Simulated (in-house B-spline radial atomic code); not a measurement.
# Ag¹³⁺: ionisation energy by several methods

Wanted: one ionisation energy, Ag¹³⁺ to configuration [Ar] 3d10 4s2 4p3, up the ladder of functionals.

Method: non-relativistic, several functionals, spin-polarised, exact exchange averaged over the configuration; spherical all-electron atom at the radial basis limit. Code: in-house B-spline radial atomic code version 1.

### 1 Starting point

| Quantity | Value |
| --- | --- |
| element | silver (Z = 47) |
| charge | +13 |
| electrons | 34 |
| configuration | [Ar] 3d10 4s2 4p4 |
| nucleus | point |

Outer shells as boxes (Hund's rule):

[Ar] 3d10 4s2 4p4
```
[Ar] core
3d [↑↓][↑↓][↑↓][↑↓][↑↓]
4s [↑↓]
4p [↑↓][↑ ][↑ ]
```

Where spins are not typed, each open shell is filled with up spins first.

### 2 ωB97X, a range-separated hybrid

Settings of the run:

```ini
Z = 47
electrons = 34.0
configuration = [Ar] 3d10 4s2 4p4
hamiltonian = nr
method = wb97x
spin_polarised = True
exact_exchange = averaged over the configuration
```

Command:

```bash
> python run_scf.py task.json out
```

task.json lists these runs, among others, and the program works through them in turn.

Main fields of the result record, rounded:

```text
{
  "status": "converged",
  "scf [iteration, energy, orbital gradient]": [
    [1, -5107.23282974, 2.11],
    [2, -5136.5101971, 0.945],
    [3, -5141.74513639, 0.295],
    [4, -5142.27102898, 0.0896],
    [5, -5142.31454291, 0.0354],
    [6, -5142.32359113, 0.0007],
    [7, -5142.32359435, 6.7e-05],
    [8, -5142.32359436, 2.23e-06],
    [9, -5142.32359436, 1.79e-07]
  ],
  "energy [hartree]": {"total": -5142.32359436, "kinetic": 5140.73354815, "nuclear": -11867.2514741, "coulomb": 1720.21758616, "exact_exchange": -25.7847966961, "xc": -110.238457851},
  "orbitals [hartree, bohr; first row names the columns]": [
    ["name", "occ", "eps", "<r>", "<r^2>", "<1/r>", "r_max", "density_at_nucleus", "spin_orbit_zeta"],
    ["1s up", 1.0, -914.6326, 0.032389, 0.0014034, 46.481, 0.021437, 32342.0, "-"],
    ["1s down", 1.0, -914.60682, 0.032388, 0.0014034, 46.482, 0.021437, 32343.0, "-"],
    ["2s up", 1.0, -141.94488, 0.14038, 0.023152, 10.582, 0.11902, 3341.2, "-"],
    ["2s down", 1.0, -141.92867, 0.14037, 0.023148, 10.582, 0.11902, 3341.1, "-"],
    ["2p up", 3.0, -132.82503, 0.11997, 0.017511, 10.577, 0.093379, "-", 3.976],
    ["2p down", 3.0, -132.79765, 0.11997, 0.017513, 10.577, 0.093393, "-", 3.9751],
    ["3s up", 1.0, -34.838851, 0.37851, 0.16354, 3.7919, 0.3432, 632.74, "-"],
    ["3s down", 1.0, -34.815615, 0.37844, 0.16342, 3.7909, 0.34334, 632.03, "-"],
    ["3p up", 3.0, -31.15919, 0.37003, 0.15862, 3.7101, 0.32974, "-", 0.70761],
    ["3p down", 3.0, -31.127898, 0.37011, 0.15864, 3.7079, 0.32997, "-", 0.70638],
    ["3d up", 5.0, -24.397406, 0.34127, 0.13811, 3.5605, 0.27234, "-", 0.092895],
    ["3d down", 5.0, -24.371085, 0.34108, 0.13788, 3.5611, 0.2724, "-", 0.092917],
    ["4s up", 1.0, -12.981057, 0.84934, 0.80745, 1.624, 0.80747, 148.49, "-"],
    ["4s down", 1.0, -12.76823, 0.85099, 0.81142, 1.6228, 0.80608, 148.52, "-"],
    ["4p up", 3.0, -11.644026, 0.87505, 0.8616, 1.554, 0.82787, "-", 0.15861],
    ["4p down", 1.0, -11.48271, 0.87768, 0.86785, 1.5521, 0.82744, "-", 0.15875]
  ],
  "sum_r [bohr^k]": {"-1": 252.4947, "1": 12.65759, "2": 7.884377},
  "density_at_nucleus [bohr^-3]": 72928.83,
  "spin_density_at_nucleus [bohr^-3]": -0.4312,
  "mass_velocity [hartree]": -395.3009,
  "darwin [hartree]": 286.7132,
  "radius_at_0.001 [bohr]": 1.957,
  "radius_enclosing_fraction [bohr]": {"0.5": 0.2979, "0.9": 0.8337, "0.99": 1.342},
  "slater [hartree]": {
    "F0(4s up,4s up)": 1.0555,
    "F0(4s up,4s down)": 1.0545,
    "F0(4s up,4p up)": 1.0396,
    "G1(4s up,4p up)": 0.7156,
    "F0(4s up,4p down)": 1.038,
    "F0(4s down,4s down)": 1.0535,
    "F0(4s down,4p up)": 1.0386,
    "F0(4s down,4p down)": 1.037,
    "G1(4s down,4p down)": 0.71263,
    "F0(4p up,4p up)": 1.0247,
    "F2(4p up,4p up)": 0.546,
    "F0(4p up,4p down)": 1.0232,
    "F2(4p up,4p down)": 0.54437,
    "F0(4p down,4p down)": 1.0217,
    "F2(4p down,4p down)": 0.54276
  },
  "ionisation_energy [hartree]": 11.7233848
}
```

Wall time 0.49 s (1 thread, shared host).

The run also solves the next ion with the same method; the record keeps the difference, ionisation_energy. radius_at_0.001 is where the density falls to 0.001 electrons per bohr³.

Radial density 4πr²n(r) and radial functions P(r) = rR(r):

| r (bohr) | 4πr²n | 4s down | 4p down |
| --- | --- | --- | --- |
| 0.00233 | 3.996 | 0.0901 | 0.0029 |
| 0.00340 | 7.696 | 0.1247 | 0.0060 |
| 0.00497 | 14.19 | 0.1686 | 0.0124 |
| 0.00725 | 24.39 | 0.2189 | 0.0250 |
| 0.0106 | 38.15 | 0.2673 | 0.0494 |
| 0.0154 | 51.75 | 0.2938 | 0.0930 |
| 0.0225 | 58.71 | 0.2656 | 0.1674 |
| 0.0329 | 54.88 | 0.1392 | 0.2777 |
| 0.0480 | 51.11 | -0.1019 | 0.4040 |
| 0.0701 | 63.43 | -0.3846 | 0.4734 |
| 0.102 | 74.77 | -0.4836 | 0.3503 |
| 0.149 | 58.40 | -0.1445 | -0.0678 |
| 0.218 | 51.68 | 0.5104 | -0.5932 |
| 0.318 | 58.76 | 0.7077 | -0.6449 |
| 0.464 | 30.49 | -0.1166 | 0.1354 |
| 0.677 | 12.54 | -1.1521 | 1.0891 |
| 0.988 | 7.924 | -1.1250 | 1.1367 |
| 1.44 | 1.138 | -0.3997 | 0.4588 |
| 2.10 | 0.01865 | -0.0448 | 0.0627 |
| 3.07 | 1.835e-05 | -0.0011 | 0.0020 |

On the record's full grid the radial density has clear maxima near r = 0.022, 0.10, 0.32 bohr.

X-ray form factor of the spherical density:

| sinθ/λ (1/Å) | f (electrons) |
| --- | --- |
| 0 | 34.000 |
| 0.1 | 33.430 |
| 0.2 | 31.842 |
| 0.3 | 29.552 |
| 0.4 | 26.946 |
| 0.6 | 21.981 |
| 0.8 | 18.075 |
| 1 | 15.009 |
| 1.4 | 10.290 |
| 1.8 | 7.354 |
| 2.5 | 5.213 |
| 4 | 3.042 |
| 6 | 1.530 |

### 3 r2SCAN0, a global hybrid

Changes to the settings of step 2:

```diff
@@ -4,3 +4,3 @@
 hamiltonian = nr
-method = wb97x
+method = r2scan0
 spin_polarised = True
```

From the record:

```text
{
  "status": "converged",
  "iterations": 7,
  "energy [hartree]": {"total": -5142.15719476, "kinetic": 5140.47251205, "nuclear": -11866.614347, "coulomb": 1719.92782273, "exact_exchange": -33.4617690758, "xc": -102.481413466},
  "orbitals [hartree, bohr; first row names the columns]": [
    ["name", "occ", "eps", "<r>"],
    ["1s up", 1.0, -916.89494, 0.032395],
    ["1s down", 1.0, -916.85676, 0.032394],
    ["2s up", 1.0, -142.80554, 0.14032],
    ["2s down", 1.0, -142.79265, 0.14031],
    ["2p up", 3.0, -133.51991, 0.11998],
    ["2p down", 3.0, -133.48687, 0.11999],
    ["3s up", 1.0, -35.172689, 0.37773],
    ["3s down", 1.0, -35.139604, 0.37763],
    ["3p up", 3.0, -31.400984, 0.36956],
    ["3p down", 3.0, -31.354233, 0.36969],
    ["3d up", 5.0, -24.4858, 0.34141],
    ["3d down", 5.0, -24.44832, 0.34112],
    ["4s up", 1.0, -12.971431, 0.851],
    ["4s down", 1.0, -12.705187, 0.85333],
    ["4p up", 3.0, -11.58688, 0.87766],
    ["4p down", 1.0, -11.389092, 0.87985]
  ],
  "sum_r [bohr^k]": {"-1": 252.4812, "1": 12.66829, "2": 7.908104},
  "ionisation_energy [hartree]": 11.698015
}
```

It took 0.35 s on 1 thread, shared host.

Meta-GGA runs start from a PBE run whose iterations are not counted.

### 4 CAM-B3LYP, a range-separated hybrid

Changes to the settings of step 3:

```diff
@@ -4,3 +4,3 @@
 hamiltonian = nr
-method = r2scan0
+method = camb3lyp
 spin_polarised = True
```

From the record:

```text
{
  "status": "converged",
  "iterations": 9,
  "energy [hartree]": {"total": -5142.37081934, "kinetic": 5140.69616074, "nuclear": -11866.9728353, "coulomb": 1719.9978391, "exact_exchange": -28.2329749004, "xc": -107.85900901},
  "orbitals [hartree, bohr; first row names the columns]": [
    ["name", "occ", "eps", "<r>"],
    ["1s up", 1.0, -915.04925, 0.03239],
    ["1s down", 1.0, -915.02154, 0.03239],
    ["2s up", 1.0, -142.05269, 0.14038],
    ["2s down", 1.0, -142.03619, 0.14038],
    ["2p up", 3.0, -132.93496, 0.11996],
    ["2p down", 3.0, -132.90725, 0.11996],
    ["3s up", 1.0, -34.853376, 0.37866],
    ["3s down", 1.0, -34.820548, 0.37851],
    ["3p up", 3.0, -31.170108, 0.37013],
    ["3p down", 3.0, -31.129408, 0.37015],
    ["3d up", 5.0, -24.391081, 0.34139],
    ["3d down", 5.0, -24.359362, 0.3411],
    ["4s up", 1.0, -12.944892, 0.85027],
    ["4s down", 1.0, -12.732317, 0.85123],
    ["4p up", 3.0, -11.604959, 0.87713],
    ["4p down", 1.0, -11.44813, 0.87859]
  ],
  "sum_r [bohr^k]": {"-1": 252.4888, "1": 12.66725, "2": 7.908145},
  "ionisation_energy [hartree]": 11.7238762
}
```

Wall time 0.46 s (1 thread, shared host).

### 5 Results

| method | rung | total energy (hartree) | ΔSCF (eV) | −ε highest (eV) | ΔSCF less tabulated (eV) |
| --- | --- | --- | --- | --- | --- |
| r2SCAN0 | global hybrid | -5142.1572 | 318.32 | 309.91 (4p down) | -2.68 |
| ωB97X | range-separated hybrid | -5142.3236 | 319.01 | 312.46 (4p down) | -1.99 |
| CAM-B3LYP | range-separated hybrid | -5142.3708 | 319.02 | 311.52 (4p down) | -1.98 |

**Reading.** Tables give 321 ± 3 eV (tabulated theoretical; NIST Atomic Spectra Database) for the ionisation energy. CAM-B3LYP misses by -1.98 eV, the least, and r2SCAN0 by -2.68 eV (0.84 %), the most. The table's own uncertainty is as large as these misses, so the order means little. All methods miss on the same side by much the same amount, which points to something that they share. These runs lack relativity altogether, which can outweigh the gaps between the methods, so the nearest may be so by luck. These runs leave out relativity, which matters at this nuclear charge. Open shells are averaged (over orientations, and over spins where the run is restricted), while tables refer to the lowest levels.

Cost against accuracy (CPU time on one thread of a shared host; * marks runs that also wrote radial tables):

| method | CPU time | miss (eV) |
| --- | --- | --- |
| r2SCAN0 | 0.35 s | -2.68 |
| CAM-B3LYP | 0.46 s | -1.98 |
| ωB97X* | 0.49 s | -1.99 |
